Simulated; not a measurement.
# Ag3Sb: one candidate structure, part 2 of 3

Where does Ag3Sb go from the start given, structure reported for this formula (Pmmn, No. 59)?

DFT PBE, scalar-relativistic, plane waves, PAW.

### Step 3. Full relaxation

input.yaml, as its differences from that of step 2:

```diff
@@ -17,3 +17,3 @@
 kpoints:
-  mp_grid: { grid: [4, 4, 4] }
+  mp_grid: { grid: [8, 6, 8] }
 hamiltonian:
@@ -22,3 +22,2 @@
   occupations: { method: gaussian, width: 0.1 }
-  lower_state_search: "off"
 output:
@@ -27 +26,6 @@
   eigenvalues: true
+relax:
+  adjacent_minimum: "off"
+  f_tol: 0.01
+  max_steps: 80
+  cell: { stress_tol: 0.05 }
```

Command:

```bash
$ dft run input.yaml --threads 1 --pin off --max-ram 2560MiB --backend cpu --events-out ev --progress --plain --runs-dir out
```

Output:

```text
Warning: RAYON_NUM_THREADS=1 ignored (pool sized by the plan → 1); use --threads N
Engine: dft, aarch64-unknown-linux-gnu
Pseudopotentials: kind: paw
Pseudopotential: Ag, paw, valence charge 19, recommended cutoff 420 eV (normal), Ag.paw
Pseudopotential: Sb, paw, valence charge 15, recommended cutoff 420 eV (normal), Sb.paw
Functional definition: PBE
  parameter kappa = 0.804
  parameter beta = 0.06672455060314922
  exchange = pbe_x(kappa = kappa, mu = beta*pi^2/3)
  correlation = pbe_c(beta = beta)
Crystal: 8 atoms, lattice volume = 152.230 Å³
Basis set: ecut = 420 eV, 2969 PW (Γ), exchange–correlation on 72×90×72 points (8 copies of the dense FFT grid, shifted against one another)
Bands: 87, of which v1, the nominal top of the filled ones, is band 72 counted from 1 (71 counted from 0)
Symmetry: 8 space group operations
Space group: Pmmn (ITA 59), of the structure as read, at distance tolerance 5.3e-5 Å
k-points: 100 of 384
Non-local potential: Ag, projectors of the file, l = 0: 3, l = 1: 2, l = 2: 2, l = 3: 1
Non-local potential: Sb, projectors of the file, l = 0: 2, l = 1: 2, l = 2: 2, l = 3: 2
PAW form: soft (Blöchl's): semilocal exchange-correlation on the pseudo side does not see the compensation charge
PAW one-centre angular grid: Ag, 590 points (default); XC on 64 Gauss nodes
PAW one-centre angular grid: Sb, 590 points (default); XC on 64 Gauss nodes
Initial density: superposition of atomic densities (neutral atoms: chi_scale 0, normalization atom), corrected by the library's trained network
Initial wavefunctions: pseudopotential atomic-orbital guess
Functional: x = pbe(κ = 0.804, μ = 0.2195149727645171), c = pbe(β = 0.06672455060314922)
SCF iter   1: F=—  HF=-58511.968945 eV  |F-HF|=—  |Δ(HF+E_count)|=         —  Δρ=1.89e-3  dr2=3.59e-3  ethr=1.77e-3  ⟨swp⟩=5.6  Hψ=32330  notcnv=0  defer=119
preconditioner: auto → Kerker (q_TF=auto, 2.703 Å⁻¹)  [metal: Δε(μ)=0.035 eV  Ē_g=14.927 eV  σ=0.100 eV  W_gap=0.19  n_scr=44 (ndim 8)  ℏωp=29.5 eV  f_vac=0.000  D(μ)=2.10/eV (n_scr^D=6)]
SCF iter   2: F=—  HF=-58511.969923 eV  |F-HF|=—  |Δ(HF+E_count)|=   9.78e-4  Δρ=1.11e-3  dr2=1.44e-3  ethr=2.50e-6  ⟨swp⟩=2.0  Hψ=13886  notcnv=0  defer=206
SCF iter   3: F=—  HF=-58511.970120 eV  |F-HF|=—  |Δ(HF+E_count)|=   1.97e-4  Δρ=2.83e-4  dr2=1.52e-4  ethr=9.99e-7  ⟨swp⟩=2.0  Hψ=11715  notcnv=0  defer=206
SCF iter   4: F=—  HF=-58511.970096 eV  |F-HF|=—  |Δ(HF+E_count)|=   2.44e-5  Δρ=9.70e-5  dr2=1.87e-5  ethr=1.06e-7  ⟨swp⟩=2.0  Hψ=11714  notcnv=0  defer=206
SCF iter   5: F=—  HF=-58511.970081 eV  |F-HF|=—  |Δ(HF+E_count)|=   1.44e-5  Δρ=3.12e-5  dr2=2.26e-6  ethr=1.30e-8  ⟨swp⟩=2.6  Hψ=12738  notcnv=0  defer=206
SCF iter   6: F=—  HF=-58511.970081 eV  |F-HF|=—  |Δ(HF+E_count)|=   3.86e-7  Δρ=1.16e-5  dr2=2.44e-7  ethr=1.57e-9  ⟨swp⟩=2.0  Hψ=12713  notcnv=0  defer=206
SCF iter   7: F=-58511.970081 eV  HF=-58511.970081 eV  |F-HF|=1.16e-8  |Δ(HF+E_count)|=   4.85e-8  Δρ=4.01e-6  dr2=2.76e-8  ethr=6.94e-11  ⟨swp⟩=9.0  Hψ=38605  notcnv=0
SCF 1 converged in 7 iterations: F = -58511.970081 eV  dr2 = 2.76e-8
relax step   1: F+E_penalty+E_count = -58511.97008078 eV  Δ(F+E_penalty+E_count) = +0.000e0 eV  max|allowed force component| = 2.731e-1 eV/Å  Δτ_max = 0.0000 Å  P = +3.944 GPa  Ω = 152.230 Å³  (7 SCF iters, dr2 threshold 1.00e-7 eV, accepted)
Crystal: 8 atoms, lattice volume = 167.240 Å³
Basis set: ecut = 420 eV, 3263 PW (Γ), exchange–correlation on 72×90×72 points (8 copies of the dense FFT grid, shifted against one another)
Initial density: handed on by an earlier stage of this run
Initial wavefunctions: those handed on with the density
iter 1 solved again at ethr=9.91e-5 eV; its pass at ethr=3.10e-3 eV (dr2=1.43e-1 eV) is discarded
SCF iter   1: F=—  HF=-58512.035383 eV  |F-HF|=—  |Δ(HF+E_count)|=         —  Δρ=8.06e-3  dr2=1.47e-1  ethr=9.91e-5  ⟨swp⟩=2.2  Hψ=37304  notcnv=0
preconditioner: auto → Kerker (q_TF=auto, 2.661 Å⁻¹)  [metal: Δε(μ)=0.016 eV  Ē_g=9.322 eV  σ=0.100 eV  W_gap=0.09  n_scr=56 (ndim 8)  ℏωp=25.0 eV  f_vac=0.000  D(μ)=2.14/eV (n_scr^D=6)]
SCF iter   2: F=—  HF=-58512.001970 eV  |F-HF|=—  |Δ(HF+E_count)|=   3.34e-2  Δρ=3.20e-3  dr2=2.31e-2  ethr=9.91e-5  ⟨swp⟩=2.0  Hψ=10793  notcnv=0
SCF iter   3: F=—  HF=-58511.997385 eV  |F-HF|=—  |Δ(HF+E_count)|=   4.58e-3  Δρ=1.48e-3  dr2=4.12e-3  ethr=1.60e-5  ⟨swp⟩=1.9  Hψ=9294  notcnv=0
SCF iter   4: F=—  HF=-58511.997100 eV  |F-HF|=—  |Δ(HF+E_count)|=   2.86e-4  Δρ=2.91e-4  dr2=2.42e-4  ethr=2.86e-6  ⟨swp⟩=2.6  Hψ=14696  notcnv=0  defer=1
SCF iter   5: F=—  HF=-58511.997243 eV  |F-HF|=—  |Δ(HF+E_count)|=   1.44e-4  Δρ=9.86e-5  dr2=2.74e-5  ethr=1.68e-7  ⟨swp⟩=2.0  Hψ=12228  notcnv=0  defer=1
SCF iter   6: F=—  HF=-58511.997238 eV  |F-HF|=—  |Δ(HF+E_count)|=   4.89e-6  Δρ=3.31e-5  dr2=2.65e-6  ethr=1.90e-8  ⟨swp⟩=2.0  Hψ=12875  notcnv=0  defer=1
SCF iter   7: F=-58511.997238 eV  HF=-58511.997238 eV  |F-HF|=1.90e-7  |Δ(HF+E_count)|=   3.70e-7  Δρ=1.43e-5  dr2=3.33e-7  ethr=5.56e-10  ⟨swp⟩=6.7  Hψ=35692  notcnv=0
SCF 2 converged in 7 iterations: F = -58511.997238 eV  dr2 = 3.33e-7
relax step   2: F+E_penalty+E_count = -58511.99723791 eV  Δ(F+E_penalty+E_count) = -2.716e-2 eV  max|allowed force component| = 7.035e-2 eV/Å  Δτ_max = 0.0669 Å  P = -3.271 GPa  Ω = 167.240 Å³  energy of the carried Pulay correction = -5.387e-3 eV  (7 SCF iters, dr2 threshold 8.00e-7 eV, accepted)
Crystal: 8 atoms, lattice volume = 160.514 Å³
Basis set: ecut = 420 eV, 3137 PW (Γ), exchange–correlation on 72×90×72 points (8 copies of the dense FFT grid, shifted against one another)
iter 1 solved again at ethr=1.65e-5 eV; its pass at ethr=3.10e-3 eV (dr2=2.37e-2 eV) is discarded
SCF iter   1: F=—  HF=-58512.093010 eV  |F-HF|=—  |Δ(HF+E_count)|=         —  Δρ=3.41e-3  dr2=2.43e-2  ethr=1.65e-5  ⟨swp⟩=1.5  Hψ=37093  notcnv=0
preconditioner: auto → Kerker (q_TF=auto, 2.679 Å⁻¹)  [metal: Δε(μ)=0.025 eV  Ē_g=9.449 eV  σ=0.100 eV  W_gap=0.14  n_scr=48 (ndim 8)  ℏωp=25.6 eV  f_vac=0.000  D(μ)=1.96/eV (n_scr^D=6)]
SCF iter   2: F=—  HF=-58512.087212 eV  |F-HF|=—  |Δ(HF+E_count)|=   5.80e-3  Δρ=1.26e-3  dr2=3.24e-3  ethr=1.65e-5  ⟨swp⟩=2.0  Hψ=10915  notcnv=0
SCF iter   3: F=—  HF=-58512.086479 eV  |F-HF|=—  |Δ(HF+E_count)|=   7.33e-4  Δρ=5.88e-4  dr2=4.97e-4  ethr=2.25e-6  ⟨swp⟩=2.3  Hψ=11675  notcnv=0
SCF iter   4: F=—  HF=-58512.086495 eV  |F-HF|=—  |Δ(HF+E_count)|=   1.66e-5  Δρ=9.16e-5  dr2=1.12e-5  ethr=3.45e-7  ⟨swp⟩=2.6  Hψ=14790  notcnv=0
SCF iter   5: F=—  HF=-58512.086498 eV  |F-HF|=—  |Δ(HF+E_count)|=   3.39e-6  Δρ=2.12e-5  dr2=9.81e-7  ethr=7.75e-9  ⟨swp⟩=2.0  Hψ=12482  notcnv=0
SCF iter   6: F=-58512.086498 eV  HF=-58512.086499 eV  |F-HF|=1.57e-7  |Δ(HF+E_count)|=   6.32e-8  Δρ=1.01e-5  dr2=1.92e-7  ethr=5.56e-10  ⟨swp⟩=5.5  Hψ=33236  notcnv=0
SCF 3 converged in 6 iterations: F = -58512.086498 eV  dr2 = 1.92e-7
relax step   3: F+E_penalty+E_count = -58512.08649837 eV  Δ(F+E_penalty+E_count) = -8.926e-2 eV  max|allowed force component| = 2.543e-2 eV/Å  Δτ_max = 0.0168 Å  P = -0.605 GPa  Ω = 160.514 Å³  energy of the carried Pulay correction = -3.037e-3 eV  (6 SCF iters, dr2 threshold 8.00e-7 eV, accepted)
Crystal: 8 atoms, lattice volume = 159.273 Å³
Basis set: ecut = 420 eV, 3113 PW (Γ), exchange–correlation on 72×90×72 points (8 copies of the dense FFT grid, shifted against one another)
iter 1 solved again at ethr=9.22e-7 eV; its pass at ethr=3.10e-3 eV (dr2=1.33e-3 eV) is discarded
SCF iter   1: F=—  HF=-58512.090636 eV  |F-HF|=—  |Δ(HF+E_count)|=         —  Δρ=7.95e-4  dr2=1.19e-3  ethr=9.22e-7  ⟨swp⟩=2.0  Hψ=40998  notcnv=0
preconditioner: auto → Kerker (q_TF=auto, 2.683 Å⁻¹)  [metal: Δε(μ)=0.022 eV  Ē_g=9.533 eV  σ=0.100 eV  W_gap=0.12  n_scr=48 (ndim 8)  ℏωp=25.7 eV  f_vac=0.000  D(μ)=1.93/eV (n_scr^D=6)]
SCF iter   2: F=—  HF=-58512.090350 eV  |F-HF|=—  |Δ(HF+E_count)|=   2.86e-4  Δρ=3.38e-4  dr2=2.01e-4  ethr=8.29e-7  ⟨swp⟩=2.2  Hψ=11592  notcnv=0
SCF iter   3: F=—  HF=-58512.090364 eV  |F-HF|=—  |Δ(HF+E_count)|=   1.41e-5  Δρ=1.43e-4  dr2=2.96e-5  ethr=1.39e-7  ⟨swp⟩=2.2  Hψ=12098  notcnv=0
SCF iter   4: F=—  HF=-58512.090362 eV  |F-HF|=—  |Δ(HF+E_count)|=   2.52e-6  Δρ=2.52e-5  dr2=1.74e-6  ethr=2.05e-8  ⟨swp⟩=2.2  Hψ=12764  notcnv=0
SCF iter   5: F=-58512.090362 eV  HF=-58512.090362 eV  |F-HF|=1.33e-7  |Δ(HF+E_count)|=   2.02e-8  Δρ=7.51e-6  dr2=2.14e-7  ethr=5.56e-10  ⟨swp⟩=5.6  Hψ=32440  notcnv=0
SCF 4 converged in 5 iterations: F = -58512.090362 eV  dr2 = 2.14e-7
relax step   4: F+E_penalty+E_count = -58512.09036164 eV  Δ(F+E_penalty+E_count) = -3.863e-3 eV  max|allowed force component| = 1.611e-2 eV/Å  Δτ_max = 0.0086 Å  P = -0.001 GPa  Ω = 159.273 Å³  energy of the carried Pulay correction = -2.592e-3 eV  (5 SCF iters, dr2 threshold 8.00e-7 eV, accepted)
Crystal: 8 atoms, lattice volume = 159.275 Å³
iter 1 solved again at ethr=2.63e-8 eV; its pass at ethr=3.10e-3 eV (dr2=3.79e-5 eV) is discarded
SCF iter   1: F=—  HF=-58512.090390 eV  |F-HF|=—  |Δ(HF+E_count)|=         —  Δρ=1.44e-4  dr2=3.42e-5  ethr=2.63e-8  ⟨swp⟩=3.0  Hψ=36640  notcnv=0
preconditioner: auto → Kerker (q_TF=auto, 2.683 Å⁻¹)  [metal: Δε(μ)=0.020 eV  Ē_g=9.540 eV  σ=0.100 eV  W_gap=0.11  n_scr=48 (ndim 8)  ℏωp=25.7 eV  f_vac=0.000  D(μ)=1.94/eV (n_scr^D=6)]
SCF iter   2: F=—  HF=-58512.090470 eV  |F-HF|=—  |Δ(HF+E_count)|=   8.02e-5  Δρ=8.19e-5  dr2=1.19e-5  ethr=2.38e-8  ⟨swp⟩=1.0  Hψ=8846  notcnv=0
SCF iter   3: F=—  HF=-58512.090452 eV  |F-HF|=—  |Δ(HF+E_count)|=   1.80e-5  Δρ=2.16e-5  dr2=9.64e-7  ethr=8.27e-9  ⟨swp⟩=2.2  Hψ=12308  notcnv=0
SCF iter   4: F=—  HF=-58512.090452 eV  |F-HF|=—  |Δ(HF+E_count)|=   1.02e-7  Δρ=6.58e-6  dr2=1.26e-7  ethr=6.69e-10  ⟨swp⟩=2.8  Hψ=13701  notcnv=0
SCF iter   5: F=-58512.090452 eV  HF=-58512.090452 eV  |F-HF|=7.68e-9  |Δ(HF+E_count)|=   1.31e-8  Δρ=2.50e-6  dr2=1.35e-8  ethr=1.13e-11  ⟨swp⟩=3.3  Hψ=32914  notcnv=0
the search or the solves at the SCF's close seem to have found levels that the self-consistency loop had missed (the run counts 1). By its estimate they hold under 1e-12 electrons; where the run keeps them, the occupations were computed again with them
SCF 5 converged in 5 iterations: F = -58512.090452 eV  dr2 = 1.35e-8
relax step   5: F+E_penalty+E_count = -58512.09045173 eV  Δ(F+E_penalty+E_count) = -9.009e-5 eV  max|allowed force component| = 3.567e-3 eV/Å  Δτ_max = 0.0049 Å  P = -0.005 GPa  Ω = 159.275 Å³  energy of the carried Pulay correction = -2.593e-3 eV  (5 SCF iters, dr2 threshold 1.62e-8 eV, accepted)
Initial wavefunctions: pseudopotential atomic-orbital guess (no wavefunctions were taken with the density)
iter 1 solved again at ethr=5.84e-8 eV; its pass at ethr=3.10e-3 eV (dr2=8.42e-5 eV) is discarded
SCF iter   1: F=—  HF=-58512.092660 eV  |F-HF|=—  |Δ(HF+E_count)|=         —  Δρ=1.15e-4  dr2=3.30e-6  ethr=5.84e-8  ⟨swp⟩=3.4  Hψ=53527  notcnv=0
preconditioner: auto → Kerker (q_TF=auto, 2.683 Å⁻¹)  [metal: Δε(μ)=0.019 eV  Ē_g=9.540 eV  σ=0.100 eV  W_gap=0.11  n_scr=48 (ndim 8)  ℏωp=25.7 eV  f_vac=0.000  D(μ)=1.93/eV (n_scr^D=6)]
SCF iter   2: F=—  HF=-58512.092725 eV  |F-HF|=—  |Δ(HF+E_count)|=   6.43e-5  Δρ=5.69e-5  dr2=8.14e-7  ethr=2.29e-9  ⟨swp⟩=2.3  Hψ=15427  notcnv=0
SCF iter   3: F=—  HF=-58512.092729 eV  |F-HF|=—  |Δ(HF+E_count)|=   4.94e-6  Δρ=1.55e-5  dr2=6.89e-8  ethr=5.66e-10  ⟨swp⟩=2.2  Hψ=15890  notcnv=0
SCF iter   4: F=—  HF=-58512.092730 eV  |F-HF|=—  |Δ(HF+E_count)|=   2.96e-7  Δρ=1.05e-6  dr2=1.89e-9  ethr=4.79e-11  ⟨swp⟩=2.0  Hψ=12497  notcnv=0
SCF iter   5: F=—  HF=-58512.092730 eV  |F-HF|=—  |Δ(HF+E_count)|=   1.28e-9  Δρ=2.08e-7  dr2=2.23e-10  ethr=1.31e-12  ⟨swp⟩=2.5  Hψ=15852  notcnv=0
SCF iter   6: F=-58512.092730 eV  HF=-58512.092730 eV  |F-HF|=4.37e-11  |Δ(HF+E_count)|=  2.91e-11  Δρ=1.18e-7  dr2=4.65e-11  ethr=1.00e-12  ⟨swp⟩=5.1  Hψ=29686  notcnv=0
SCF 6 converged in 6 iterations: F = -58512.092730 eV  dr2 = 4.65e-11
relax step   6: F+E_penalty+E_count = -58512.09272979 eV  Δ(F+E_penalty+E_count) = -2.278e-3 eV  max|allowed force component| = 3.520e-3 eV/Å  Δτ_max = 0.0000 Å  P = -0.020 GPa  Ω = 159.275 Å³  stress off target by 2.63e-2 GPa  SCF on the basis re-selected at this cell (its energy is not comparable with the rows above)  (6 SCF iters)
basis re-selected at this cell: Δ(F+E_penalty+E_count) = -2.278e-3 eV, ΔP = -0.015 GPa vs the last step (what re-selecting the basis moved, of the pressure what is left beyond the Pulay correction that the steps carried, after the strain that the cell walked since its last selection, with what the two solves' SCF thresholds leave and, on support functions, any second-order correction that the steps lacked; it is no measure of the basis error at this ecutwfc). This SCF's stress stands 2.63e-2 GPa from its target on what of the cell is left free (relax.cell.stress_tol is 5.00e-2 GPa) and its largest allowed force component is 3.52e-3 eV/Å (relax.f_tol is 1.00e-2 eV/Å): within both
SCF converged after 6 iterations
Free energy (F): -58512.092730 eV
Harris-Foulkes:  -58512.092730 eV  (|F-HF|=4.37e-11)
Internal energy: -58512.083063 eV  (E = F + TS)
E sigma→0 (E₀):  -58512.087896 eV
Entropy (-TS):   -0.009667 eV (-1.208 meV/atom)
Fermi energy:    15.291624 eV
--- Per-component energies (eV) ---
  E_band       = -1856.067788
  E_kinetic    = 3576.010156
  E_local      = -17227.694777  (includes V_loc(G=0)·N_el)
  E_nonlocal   = 1207.972457
  E_hartree    = 7824.973995
  E_xc         = -1384.521836
  E_vxc        = -1599.802572  (∫ρ·V_xc dr)
  E_paw        = -32565.835796  (= ΣΔE_a)
  E_vpaw       = -3462.502416  (= ΣTr[D̂ρ^β])
  E_aug_tail   = 0.001858  (compensation charges beyond the density's cutoff)
  E_ewald      = -19942.989120
  E_smearing   = -0.009667  (= −TS)
  E_closure    = 0.000000  (closes the sum)
  Σ components = -58512.092730   (vs F -58512.092730, Δ=0.00e0)
--- Forces (eV/Å), atoms counted from 1 ---
  atom   1  Ag     0.00000000    -0.00079280    -0.00137250
  atom   2  Ag    -0.00000000     0.00079280    -0.00137250
  atom   3  Ag     0.00000000    -0.00079280     0.00137250
  atom   4  Ag    -0.00000000     0.00079280     0.00137250
  atom   5  Ag    -0.00000000     0.00000000    -0.00351986
  atom   6  Ag     0.00000000     0.00000000     0.00351986
  atom   7  Sb     0.00000000     0.00000000     0.00108743
  atom   8  Sb    -0.00000000     0.00000000    -0.00108743
  max |Σ_I F_I| component: 1.73e-18 eV/Å
--- Stress (GPa, compression-positive) ---
       -0.025149      -0.000000       0.000000
       -0.000000      -0.009777      -0.000000
        0.000000      -0.000000      -0.026307
  P = ⅓ Tr σ = -0.0204 GPa (-0.204 kbar)
--- Band table (eV; the first three rows and the last of 100) ---
  k-point 0: bands = ["-76.9839", "-76.9805", "-76.9796", "-76.9767", "-76.9488", "-76.9484", "-40.4990", "-40.4955", "-40.4932", "-40.4861", "-40.4742", "-40.4704", "-40.4691", "-40.4624", "-40.4610", "-40.4514", "-40.4448", "-40.4419", "-40.4280", "-40.4256", "-40.4216", "-40.4191", "-40.4190", "-40.4122", "-13.9252", "-13.9240", "-13.9236", "-13.9224", "-13.9204", "-13.9186", "-13.9184", "-13.9183", "-13.9175", "-13.9139", "4.2866", "5.5655", "9.2479", "9.2504", "9.3872", "9.3991", "9.4741", "9.5798", "9.6357", "9.6792", "9.9349", "10.0208", "10.1502", "10.1957", "10.2040", "10.3413", "10.3433", "10.5547", "10.5826", "10.5875", "10.7837", "10.8744", "10.9287", "10.9824", "11.1070", "11.2528", "11.2764", "11.2959", "11.3663", "11.3984", "11.6555", "11.7310", "12.3072", "12.5117", "12.7825", "13.6544", "14.2378", "14.6975", "15.3103", "16.0886", "16.5716", "18.3153", "18.4452", "19.2436", "19.2500", "19.8582", "20.0939", "20.9317", "21.2878", "22.2735", "22.4126", "22.5400", "22.9443"]
  k-point 1: bands = ["-76.9839", "-76.9805", "-76.9796", "-76.9767", "-76.9488", "-76.9485", "-40.4988", "-40.4959", "-40.4930", "-40.4861", "-40.4746", "-40.4701", "-40.4676", "-40.4637", "-40.4612", "-40.4507", "-40.4449", "-40.4412", "-40.4280", "-40.4257", "-40.4213", "-40.4197", "-40.4187", "-40.4132", "-13.9251", "-13.9240", "-13.9236", "-13.9224", "-13.9204", "-13.9186", "-13.9184", "-13.9184", "-13.9175", "-13.9139", "4.3419", "5.5498", "9.1316", "9.2726", "9.2791", "9.4049", "9.5189", "9.5827", "9.6075", "9.8094", "9.9233", "10.1188", "10.1830", "10.2007", "10.2095", "10.2724", "10.3477", "10.5719", "10.5742", "10.5892", "10.7960", "10.8475", "10.9218", "10.9815", "11.0604", "11.0981", "11.2380", "11.2774", "11.4029", "11.4087", "11.6688", "11.7268", "12.0549", "12.6016", "12.7666", "13.7622", "14.4953", "15.0478", "15.0806", "16.0193", "16.6041", "18.1242", "18.2959", "19.3182", "19.3886", "19.5924", "19.8070", "21.3498", "21.9431", "22.0796", "22.1193", "22.3842", "23.1028"]
  k-point 2: bands = ["-76.9838", "-76.9805", "-76.9796", "-76.9767", "-76.9488", "-76.9485", "-40.4984", "-40.4965", "-40.4927", "-40.4861", "-40.4757", "-40.4690", "-40.4664", "-40.4642", "-40.4618", "-40.4490", "-40.4449", "-40.4400", "-40.4280", "-40.4260", "-40.4216", "-40.4208", "-40.4178", "-40.4155", "-13.9249", "-13.9241", "-13.9236", "-13.9224", "-13.9205", "-13.9186", "-13.9186", "-13.9184", "-13.9175", "-13.9138", "4.4946", "5.4939", "8.9494", "9.1757", "9.3079", "9.3367", "9.5682", "9.5831", "9.7703", "9.7765", "9.9001", "10.0592", "10.1976", "10.2331", "10.2653", "10.3533", "10.3577", "10.5219", "10.5461", "10.6073", "10.7626", "10.8453", "10.8743", "10.9000", "10.9793", "11.0677", "11.1419", "11.2315", "11.4319", "11.4765", "11.7010", "11.7063", "11.7345", "12.7346", "13.2105", "13.2842", "14.5719", "15.3133", "15.7566", "15.7860", "16.6656", "17.9536", "17.9759", "18.5128", "19.5297", "19.8574", "20.4137", "20.8505", "21.5736", "22.0087", "22.8110", "23.4131", "23.5277"]
  k-point 99: bands = ["-76.9803", "-76.9803", "-76.9799", "-76.9799", "-76.9488", "-76.9488", "-40.4924", "-40.4924", "-40.4861", "-40.4861", "-40.4703", "-40.4703", "-40.4664", "-40.4664", "-40.4520", "-40.4520", "-40.4461", "-40.4461", "-40.4342", "-40.4342", "-40.4204", "-40.4204", "-40.4196", "-40.4196", "-13.9239", "-13.9239", "-13.9234", "-13.9234", "-13.9195", "-13.9195", "-13.9174", "-13.9174", "-13.9158", "-13.9158", "5.4516", "5.4516", "9.0321", "9.0321", "9.4235", "9.4235", "9.6199", "9.6199", "9.8385", "9.8385", "10.0329", "10.0329", "10.1079", "10.1079", "10.3108", "10.3108", "10.4338", "10.4338", "10.5888", "10.5888", "10.6025", "10.6025", "10.8448", "10.8448", "10.8832", "10.8832", "11.1825", "11.1825", "11.4880", "11.4880", "11.6242", "11.6242", "12.0130", "12.0130", "12.1739", "12.1739", "12.1994", "12.1994", "18.2932", "18.2932", "18.8070", "18.8070", "19.5409", "19.5409", "20.6972", "20.6972", "22.3418", "22.3418", "22.5969", "22.5969", "22.8565", "22.8565", "23.5043"]
--- Relaxed structure (5 steps of the walk, 5 accepted, 1 SCFs on fresh bases) ---
  F+E_penalty+E_count = -58512.09272979 eV   max|allowed force component| = 3.520e-3 eV/Å   (the final SCF, on the basis selected at the relaxed cell)
  cell:  # Å, volume = 159.2746 Å³
    - [4.924788341897623, -2.0992469020878165e-33, 1.399497934725211e-33]
    - [-2.5926781326816538e-33, 6.038127757186458, 1.0045169406037865e-17]
    - [1.5120348820536302e-33, 8.787426992927949e-18, 5.356198467540438]
  atoms:
    - { symbol: Ag, position: [6.825138333846495e-36, 0.2517159565375566, 0.15421234465113692] }
    - { symbol: Ag, position: [-3.102335606293904e-36, 0.7482840434624434, 0.15421234465113692] }
    - { symbol: Ag, position: [0.5, 0.7517159565375565, 0.8457876553488628] }
    - { symbol: Ag, position: [0.5, 0.24828404346244343, 0.8457876553488628] }
    - { symbol: Ag, position: [0.5, -3.424385738678906e-19, 0.326693700122385] }
    - { symbol: Ag, position: [-3.102335606293904e-36, 0.5, 0.6733062998776149] }
    - { symbol: Sb, position: [-3.102335606293861e-36, -6.511147411656804e-20, 0.6664046403028184] }
    - { symbol: Sb, position: [0.5, 0.5, 0.33359535969718157] }
```

Run time: 7.3 min. Hardware: 1 thread of Arm Neoverse V2, shared host; peak memory 1.1 GiB.

The steps of the relaxation:

| step | E - E(step 1) (eV/cell) | largest force component (eV/Å) | pressure (GPa) | volume (Å³) |
| --- | --- | --- | --- | --- |
| 1 | 0.0000 | 0.2731 | 3.94 | 152.23 |
| 2 | -0.0272 | 0.0704 | -3.27 | 167.24 |
| 3 | -0.1164 | 0.0254 | -0.60 | 160.51 |
| 4 | -0.1203 | 0.0161 | 0.00 | 159.27 |
| 5 | -0.1204 | 0.0036 | -0.01 | 159.27 |
| 6 | -0.1226 | 0.0035 | -0.02 | 159.27 |

Step 1 is the start. Step 6 repeats the geometry before it on a plane-wave basis chosen anew for that cell, so its energy need not be comparable with the rows above.

|  | before | after | change |
| --- | --- | --- | --- |
| a (Å) | 4.850 | 4.925 | +1.5 % |
| b (Å) | 5.990 | 6.038 | +0.8 % |
| c (Å) | 5.240 | 5.356 | +2.2 % |
| volume (Å³/atom) | 19.03 | 19.91 | +4.6 % |
| shortest distance (Å) | 2.980 | 2.965 | -0.5 % |
| space group (0.01 Å) | Pmmn | Pmmn | same |

Forces and stress were held to the start's 8 operations: a distortion of lower symmetry was not tested.

[end of part 2 of 3]
